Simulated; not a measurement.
# In3GaN4: a trial structure relaxed, part 3 of 3

Aim: relax In3GaN4 from this start, structure listed in a database for this formula (P6_3mc, No. 186), and see where it ends.

DFT PBEsol, scalar-relativistic, plane waves, PAW. Earlier steps stand in the parts before.

## 4. The relaxation

The input, input.yaml:

```yaml
crystal:
  lattice:
    - [6.8923284796, 0.0, 0.0]
    - [-3.4461642398, 5.9689315546, 0.0]
    - [0.0, 0.0, 5.5881171738]
  atoms:
    - { symbol: In, position: [0.1694960465, 0.8305039535, 0.4984628415] }
    - { symbol: In, position: [0.6610079071, 0.8305039535, 0.4984628415] }
    - { symbol: In, position: [0.1694960465, 0.3389920929, 0.4984628415] }
    - { symbol: In, position: [0.8305039535, 0.6610079071, 0.9984628415] }
    - { symbol: In, position: [0.3389920929, 0.1694960465, 0.9984628415] }
    - { symbol: In, position: [0.8305039535, 0.1694960465, 0.9984628415] }
    - { symbol: Ga, position: [0.6666666667, 0.3333333333, 0.4993810041] }
    - { symbol: Ga, position: [0.3333333333, 0.6666666667, 0.9993810041] }
    - { symbol: "N", position: [0.1766738139, 0.8233261861, 0.8859030185] }
    - { symbol: "N", position: [0.6466523721, 0.8233261861, 0.8859030185] }
    - { symbol: "N", position: [0.1766738139, 0.3533476279, 0.8859030185] }
    - { symbol: "N", position: [0.6666666667, 0.3333333333, 0.847521416] }
    - { symbol: "N", position: [0.3333333333, 0.6666666667, 0.347521416] }
    - { symbol: "N", position: [0.8233261861, 0.6466523721, 0.3859030185] }
    - { symbol: "N", position: [0.3533476279, 0.1766738139, 0.3859030185] }
    - { symbol: "N", position: [0.8233261861, 0.1766738139, 0.3859030185] }
basis:
  ecutwfc: 420
kpoints:
  mp_grid: { grid: [6, 6, 6] }
hamiltonian:
  xc: pbesol
scf:
  occupations: { method: gaussian, width: 0.01 }
output:
  forces: true
  stress: true
  eigenvalues: true
relax:
  adjacent_minimum: "off"
  f_tol: 0.01
  max_steps: 80
  cell: { stress_tol: 0.05 }
```

Launch:

```bash
dft run input.yaml --threads 1 --pin off --max-ram 2560MiB --backend cpu --events-out ev --progress --plain --runs-dir out
```

Standard output:

```text
Warning: RAYON_NUM_THREADS=1 ignored (pool sized by the plan → 1); use --threads N
Engine: dft, x86_64-unknown-linux-gnu
Pseudopotentials: kind: paw
Pseudopotential: In, paw, valence charge 13, recommended cutoff 420 eV (normal), In.paw
Pseudopotential: Ga, paw, valence charge 13, recommended cutoff 420 eV (normal), Ga.paw
Pseudopotential: N, paw, valence charge 5, recommended cutoff 420 eV (normal), N.paw
Functional definition: PBEsol
  exchange = pbesol_x
  correlation = pbesol_c
Crystal: 16 atoms, lattice volume = 229.894 Å³
Basis set: ecut = 420 eV, 4507 PW (Γ), exchange–correlation on 96×96×80 points (8 copies of the dense FFT grid, shifted against one another)
Bands: 88, of which v1, the nominal top of the filled ones, is band 72 counted from 1 (71 counted from 0)
Symmetry: 12 space group operations
Space group: P63mc (ITA 186), of the structure as read, at distance tolerance 6.1e-5 Å
k-points: 28 of 216 (time reversal used)
Non-local potential: In, projectors of the file, l = 0: 2, l = 1: 2, l = 2: 2, l = 3: 2
Non-local potential: Ga, projectors of the file, l = 0: 2, l = 1: 2, l = 2: 3, l = 3: 1
Non-local potential: N, projectors of the file, l = 0: 2, l = 1: 2, l = 2: 1
PAW form: soft (Blöchl's): semilocal exchange-correlation on the pseudo side does not see the compensation charge
PAW frozen core: In, regenerated for the run's functional, and the local potential with it (the file was generated under x = pbe(κ = 0.804, μ = 0.2195149727645171), c = pbe(β = 0.06672455060314922))
PAW frozen core: Ga, regenerated for the run's functional, and the local potential with it (the file was generated under x = pbe(κ = 0.804, μ = 0.2195149727645171), c = pbe(β = 0.06672455060314922))
PAW frozen core: N, regenerated for the run's functional, and the local potential with it (the file was generated under x = pbe(κ = 0.804, μ = 0.2195149727645171), c = pbe(β = 0.06672455060314922))
PAW one-centre angular grid: In, 590 points (default); XC on 64 Gauss nodes
PAW one-centre angular grid: Ga, 590 points (default); XC on 64 Gauss nodes
PAW one-centre angular grid: N, 110 points (default); XC on 64 Gauss nodes
Initial density: superposition of atomic densities (neutral atoms: chi_scale 0, normalization atom), corrected by the library's trained network
Initial wavefunctions: pseudopotential atomic-orbital guess
Functional: x = pbesol(κ = 0.804, μ = 0.12345679012345678), c = pbesol(β = 0.046)
SCF iter   1: F=—  HF=-43668.781198 eV  |F-HF|=—  |Δ(HF+E_count)|=         —  Δρ=1.41e-2  dr2=4.96e-1  ethr=1.77e-3  ⟨swp⟩=6.3  Hψ=9199  notcnv=0  defer=10
preconditioner: auto → Kerker (q_TF=auto, 2.524 Å⁻¹)  [metal: Δε(μ)=0.000 eV  Ē_g=15.089 eV  σ=0.010 eV  W_gap=0.00  n_scr=70 (ndim 8)  ℏωp=29.4 eV  f_vac=0.011  D(μ)=1.04/eV (n_scr^D=0)]
SCF iter   2: F=—  HF=-43668.656428 eV  |F-HF|=—  |Δ(HF+E_count)|=   1.25e-1  Δρ=3.10e-3  dr2=2.53e-2  ethr=3.44e-4  ⟨swp⟩=2.0  Hψ=3487  notcnv=0  defer=250
preconditioner: auto → Resta (q_TF=auto, 2.524 Å⁻¹)  ε∞=4.8  [insulator: Δε(μ)=0.058 eV  Ē_g=15.091 eV  σ=0.010 eV  W_gap=1.00  n_scr=70 (ndim 8)  ℏωp=29.4 eV  f_vac=0.011  D(μ)=0.00/eV (n_scr^D=0)  ε∞_Penn≈4.8]
SCF iter   3: F=—  HF=-43668.650787 eV  |F-HF|=—  |Δ(HF+E_count)|=   5.64e-3  Δρ=1.19e-3  dr2=3.40e-3  ethr=1.76e-5  ⟨swp⟩=3.2  Hψ=4438  notcnv=0  defer=250
SCF iter   4: F=—  HF=-43668.650634 eV  |F-HF|=—  |Δ(HF+E_count)|=   1.54e-4  Δρ=6.07e-4  dr2=9.30e-4  ethr=2.36e-6  ⟨swp⟩=2.0  Hψ=3001  notcnv=0  defer=250
SCF iter   5: F=—  HF=-43668.650557 eV  |F-HF|=—  |Δ(HF+E_count)|=   7.66e-5  Δρ=2.21e-4  dr2=1.33e-4  ethr=6.46e-7  ⟨swp⟩=2.0  Hψ=4304  notcnv=0  defer=250
SCF iter   6: F=—  HF=-43668.650564 eV  |F-HF|=—  |Δ(HF+E_count)|=   7.34e-6  Δρ=6.43e-5  dr2=9.52e-6  ethr=9.22e-8  ⟨swp⟩=2.0  Hψ=2785  notcnv=0  defer=250
SCF iter   7: F=—  HF=-43668.650443 eV  |F-HF|=—  |Δ(HF+E_count)|=   1.21e-4  Δρ=9.83e-6  dr2=2.58e-7  ethr=6.61e-9  ⟨swp⟩=2.0  Hψ=2883  notcnv=0  defer=250
SCF iter   8: F=-43668.650444 eV  HF=-43668.650444 eV  |F-HF|=9.26e-8  |Δ(HF+E_count)|=   3.03e-7  Δρ=4.22e-6  dr2=2.97e-8  ethr=6.94e-11  ⟨swp⟩=10.6  Hψ=11669  notcnv=0
SCF 1 converged in 8 iterations: F = -43668.650444 eV  dr2 = 2.97e-8
relax step   1: F+E_penalty+E_count = -43668.65044369 eV  Δ(F+E_penalty+E_count) = +0.000e0 eV  max|allowed force component| = 4.011e-2 eV/Å  Δτ_max = 0.0000 Å  P = -0.196 GPa  Ω = 229.894 Å³  (8 SCF iters, dr2 threshold 1.00e-7 eV, accepted)
[... 14 lines left out ...]
relax step   2: F+E_penalty+E_count = -43668.65154185 eV  Δ(F+E_penalty+E_count) = -1.098e-3 eV  max|allowed force component| = 1.758e-2 eV/Å  Δτ_max = 0.0015 Å  P = -0.046 GPa  Ω = 229.655 Å³  energy of the carried Pulay correction = +6.157e-4 eV  (6 SCF iters, dr2 threshold 1.01e-7 eV, accepted)
[... 11 lines left out ...]
relax step   3: F+E_penalty+E_count = -43668.65190916 eV  Δ(F+E_penalty+E_count) = -3.673e-4 eV  max|allowed force component| = 1.669e-3 eV/Å  Δτ_max = 0.0014 Å  P = +0.016 GPa  Ω = 229.558 Å³  energy of the carried Pulay correction = +8.657e-4 eV  (6 SCF iters, dr2 threshold 1.93e-8 eV, accepted)
[... 16 lines left out ...]
relax step   4: F+E_penalty+E_count = -43668.65102564 eV  Δ(F+E_penalty+E_count) = +8.835e-4 eV  max|allowed force component| = 1.641e-3 eV/Å  Δτ_max = 0.0000 Å  P = +0.011 GPa  Ω = 229.558 Å³  stress off target by 1.40e-2 GPa  SCF on the basis re-selected at this cell (its energy is not comparable with the rows above)  (8 SCF iters)
basis re-selected at this cell: Δ(F+E_penalty+E_count) = +8.835e-4 eV, ΔP = -0.005 GPa vs the last step (what re-selecting the basis moved, of the pressure what is left beyond the Pulay correction that the steps carried, after the strain that the cell walked since its last selection, with what the two solves' SCF thresholds leave and, on support functions, any second-order correction that the steps lacked; it is no measure of the basis error at this ecutwfc). This SCF's stress stands 1.40e-2 GPa from its target on what of the cell is left free (relax.cell.stress_tol is 5.00e-2 GPa) and its largest allowed force component is 1.64e-3 eV/Å (relax.f_tol is 1.00e-2 eV/Å): within both
SCF converged after 8 iterations
Free energy (F): -43668.651026 eV
Harris-Foulkes:  -43668.651026 eV  (|F-HF|=1.46e-11)
Internal energy: -43668.651026 eV  (E = F + TS)
E sigma→0 (E₀):  -43668.651026 eV
Fermi energy:    9.579801 eV
--- Per-component energies (eV) ---
  E_band       = -25.342327
  E_kinetic    = 2732.427090
  E_local      = -11591.527488  (includes V_loc(G=0)·N_el)
  E_nonlocal   = 3448.824029
  E_hartree    = 4766.510925
  E_xc         = -1886.296819
  E_vxc        = -1315.070519  (∫ρ·V_xc dr)
  E_paw        = -29408.462706  (= ΣΔE_a)
  E_vpaw       = -2833.018104  (= ΣTr[D̂ρ^β])
  E_aug_tail   = 0.000815  (compensation charges beyond the density's cutoff)
  E_ewald      = -11733.493033
  E_core_change = 3.366161  (= ΣΔE_core)
  E_smearing   = -0.000000  (= −TS)
  E_closure    = 0.000000  (closes the sum)
  Σ components = -43668.651026   (vs F -43668.651026, Δ=0.00e0)
--- Forces (eV/Å), atoms counted from 1 ---
  atom   1  In    -0.00038044     0.00021964    -0.00110352
  atom   2  In     0.00038044     0.00021964    -0.00110352
  atom   3  In     0.00000000    -0.00043929    -0.00110352
  atom   4  In     0.00000000     0.00043929    -0.00110352
  atom   5  In    -0.00038044    -0.00021964    -0.00110352
  atom   6  In     0.00038044    -0.00021964    -0.00110352
  atom   7  Ga     0.00000000    -0.00000000    -0.00159308
  atom   8  Ga     0.00000000     0.00000000    -0.00159308
  atom   9  N      0.00132202    -0.00076327     0.00164057
  atom  10  N     -0.00132202    -0.00076327     0.00164057
  atom  11  N      0.00000000     0.00152654     0.00164057
  atom  12  N     -0.00000000    -0.00000000    -0.00001783
  atom  13  N      0.00000000     0.00000000    -0.00001783
  atom  14  N      0.00000000    -0.00152654     0.00164057
  atom  15  N      0.00132202     0.00076327     0.00164057
  atom  16  N     -0.00132202     0.00076327     0.00164057
  max |Σ_I F_I| component: 4.93e-7 eV/Å
--- Stress (GPa, compression-positive) ---
        0.010178       0.000000      -0.000000
        0.000000       0.010178       0.000000
       -0.000000       0.000000       0.014019
  P = ⅓ Tr σ = 0.0115 GPa (0.115 kbar)
--- Band table (eV; the first three rows and the last of 28) ---
  k-point 0: bands = ["-5.5047", "-5.4508", "-5.3389", "-5.3206", "-5.2610", "-5.2610", "-5.2153", "-5.2153", "-3.8843", "-3.8515", "-3.8515", "-3.8393", "-3.8203", "-3.8203", "-3.7844", "-3.7844", "-3.7713", "-3.7713", "-3.6957", "-3.6879", "-3.6329", "-3.6329", "-3.6267", "-3.6267", "-3.5790", "-3.5680", "-3.5496", "-3.5496", "-3.5338", "-3.5338", "-3.5003", "-3.5003", "-3.4268", "-3.4151", "-3.4151", "-3.4061", "-3.4061", "-3.3699", "-3.3699", "-3.3335", "-3.2735", "-1.9513", "-1.9513", "-1.9359", "-1.8041", "-1.4829", "-1.4829", "-1.3141", "3.2929", "3.3376", "4.0921", "4.0921", "4.6002", "4.9291", "4.9291", "5.5154", "6.0754", "6.0754", "6.9457", "6.9457", "7.3011", "7.6094", "7.7195", "7.7195", "8.3342", "8.3342", "8.7557", "8.8428", "8.8428", "9.4561", "9.5347", "9.5347", "9.6242", "12.4976", "13.4512", "13.4512", "13.6096", "13.8746", "14.2216", "14.2216", "14.6789", "15.0367", "15.0367", "16.1565", "16.1565", "16.9366", "17.1072", "17.9848"]
[... 3 lines left out ...]
--- Relaxed structure (3 steps of the walk, 3 accepted, 1 SCFs on fresh bases) ---
  F+E_penalty+E_count = -43668.65102564 eV   max|allowed force component| = 1.641e-3 eV/Å   (the final SCF, on the basis selected at the relaxed cell)
  cell:  # Å, volume = 229.5577 Å³
    - [6.889577184916608, 0.0, -8.125717082681604e-35]
    - [-3.444788592458304, 5.966548863471461, 1.8527962121896104e-34]
    - [-6.58811594853912e-35, 1.3542238338663743e-34, 5.584393409288473]
  atoms:
    - { symbol: In, position: [0.16944318095132943, 0.8305568190486708, 0.49833864128215233] }
    - { symbol: In, position: [0.6611136380973414, 0.8305568190486708, 0.49833864128215233] }
    - { symbol: In, position: [0.16944318095132935, 0.3388863619026587, 0.49833864128215233] }
    - { symbol: In, position: [0.8305568190486707, 0.6611136380973412, 0.9983386412821524] }
    - { symbol: In, position: [0.33888636190265875, 0.16944318095132935, 0.9983386412821524] }
    - { symbol: In, position: [0.8305568190486706, 0.16944318095132935, 0.9983386412821524] }
    - { symbol: Ga, position: [0.6666666666666667, 0.3333333333333333, 0.4994175371429193] }
    - { symbol: Ga, position: [0.3333333333333333, 0.6666666666666667, 0.9994175371429194] }
    - { symbol: N, position: [0.17686121631201812, 0.8231387836879817, 0.8860780533482504] }
    - { symbol: N, position: [0.6462775673759635, 0.8231387836879817, 0.8860780533482504] }
    - { symbol: N, position: [0.1768612163120182, 0.35372243262403646, 0.8860780533482504] }
    - { symbol: N, position: [0.6666666666666667, 0.3333333333333333, 0.8473323790658728] }
    - { symbol: N, position: [0.3333333333333333, 0.6666666666666667, 0.3473323790658728] }
    - { symbol: N, position: [0.8231387836879818, 0.6462775673759635, 0.38607805334825024] }
    - { symbol: N, position: [0.35372243262403646, 0.1768612163120182, 0.38607805334825024] }
    - { symbol: N, position: [0.8231387836879817, 0.1768612163120182, 0.38607805334825024] }
```

Wall time 2.2 min (1 thread of Intel Xeon 6975P-C (Granite Rapids), shared host); peak memory 0.78 GiB.

Step by step:

```csv
step,energy from step 1 (eV/cell),largest force component (eV/Å),pressure (GPa),volume (Å³)
1,0.0000,0.0401,-0.20,229.89
2,-0.0011,0.0176,-0.05,229.65
3,-0.0015,0.0017,0.02,229.56
4,-0.0006,0.0016,0.01,229.56
```

Step 1 is the start. Step 4 repeats the geometry before it on a plane-wave basis chosen anew for that cell, so its energy need not be comparable with the rows above.

|  | before | after | change |
| --- | --- | --- | --- |
| a (Å) | 6.892 | 6.890 | 0.0 % |
| b (Å) | 6.892 | 6.890 | 0.0 % |
| c (Å) | 5.588 | 5.584 | -0.1 % |
| volume (Å³/atom) | 14.37 | 14.35 | -0.1 % |
| shortest distance (Å) | 1.945 | 1.943 | -0.1 % |
| space group (0.01 Å) | P6_3mc | P6_3mc | same |

Forces and stress were held to the start's 12 operations: a distortion of lower symmetry was not tested.

## 5. Results

The summary covers parts 1 to 3. Changes of volume or cell count from the first structure of part 1.

Formation energies count from the elements, computed with the same settings in runs not shown here.

| quantity | value |
| --- | --- |
| cell | a = 6.890 Å, b = 6.890 Å, c = 5.584 Å, α = 90.00°, β = 90.00°, γ = 120.00° |
| space group | P6_3mc (No. 186) |
| volume | 14.35 Å³/atom |
| gap on the mesh | 0.09 eV |
| formation energy from the elements | -0.127 eV/atom |

**Reading.** The space group stayed P6_3mc, and from the first guess the volume went from 14.91 to 14.35 Å³/atom. With -0.13 eV/atom it lies under the elements, which doesn't yet make it stable against other compounds of them.
